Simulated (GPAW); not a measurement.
MgSi, 2 atoms in the cell. It takes space group P4/mmm (No. 123, tetragonal). The conventional cell has a = 2.908 Å, b = 2.908 Å, c = 4.103 Å, α = 90.00°, β = 90.00°, γ = 90.00°. Si (site symmetry 4/mmm) has 8 Mg at 2.90 Å and 4 Si at 2.91 Å as nearest neighbours. Around Mg (site symmetry 4/mmm) lie 8 Si at 2.90 Å and 4 Mg at 2.91 Å. The cell comes from a database or a generator and needn't be the stable form of this composition.

- Program: GPAW 26.7.0
- Task: equation of state
- Functional: C09-vdW
- Potentials or basis: GPAW PAW data sets (gpaw-data 1.2.1)
- Cutoff: 800 eV
- Basis: pw
- k mesh: 7 × 7 × 5
- Occupations: fermi-dirac, width 0.05 eV
- Spin: no spin polarisation
- Maxiter: 150
- Eos scales: [0.94, 0.96, 0.98, 1.0, 1.02, 1.04, 1.06]

Potentials or basis: GPAW PAW data sets (gpaw-data 1.2.1), pw.

Launch:

```console
$ OMP_NUM_THREADS=1 python run.py
```

Hardware: 1 thread of Arm Neoverse V2, on a shared host.

Question: Estimate the wall time of this run.

Answer: Wall time 68 s on 1 thread of Arm Neoverse V2, on a shared host, peak memory 0.25 GiB. Counts: scf iterations 63, plane waves 1715, bands 15, k points 30.
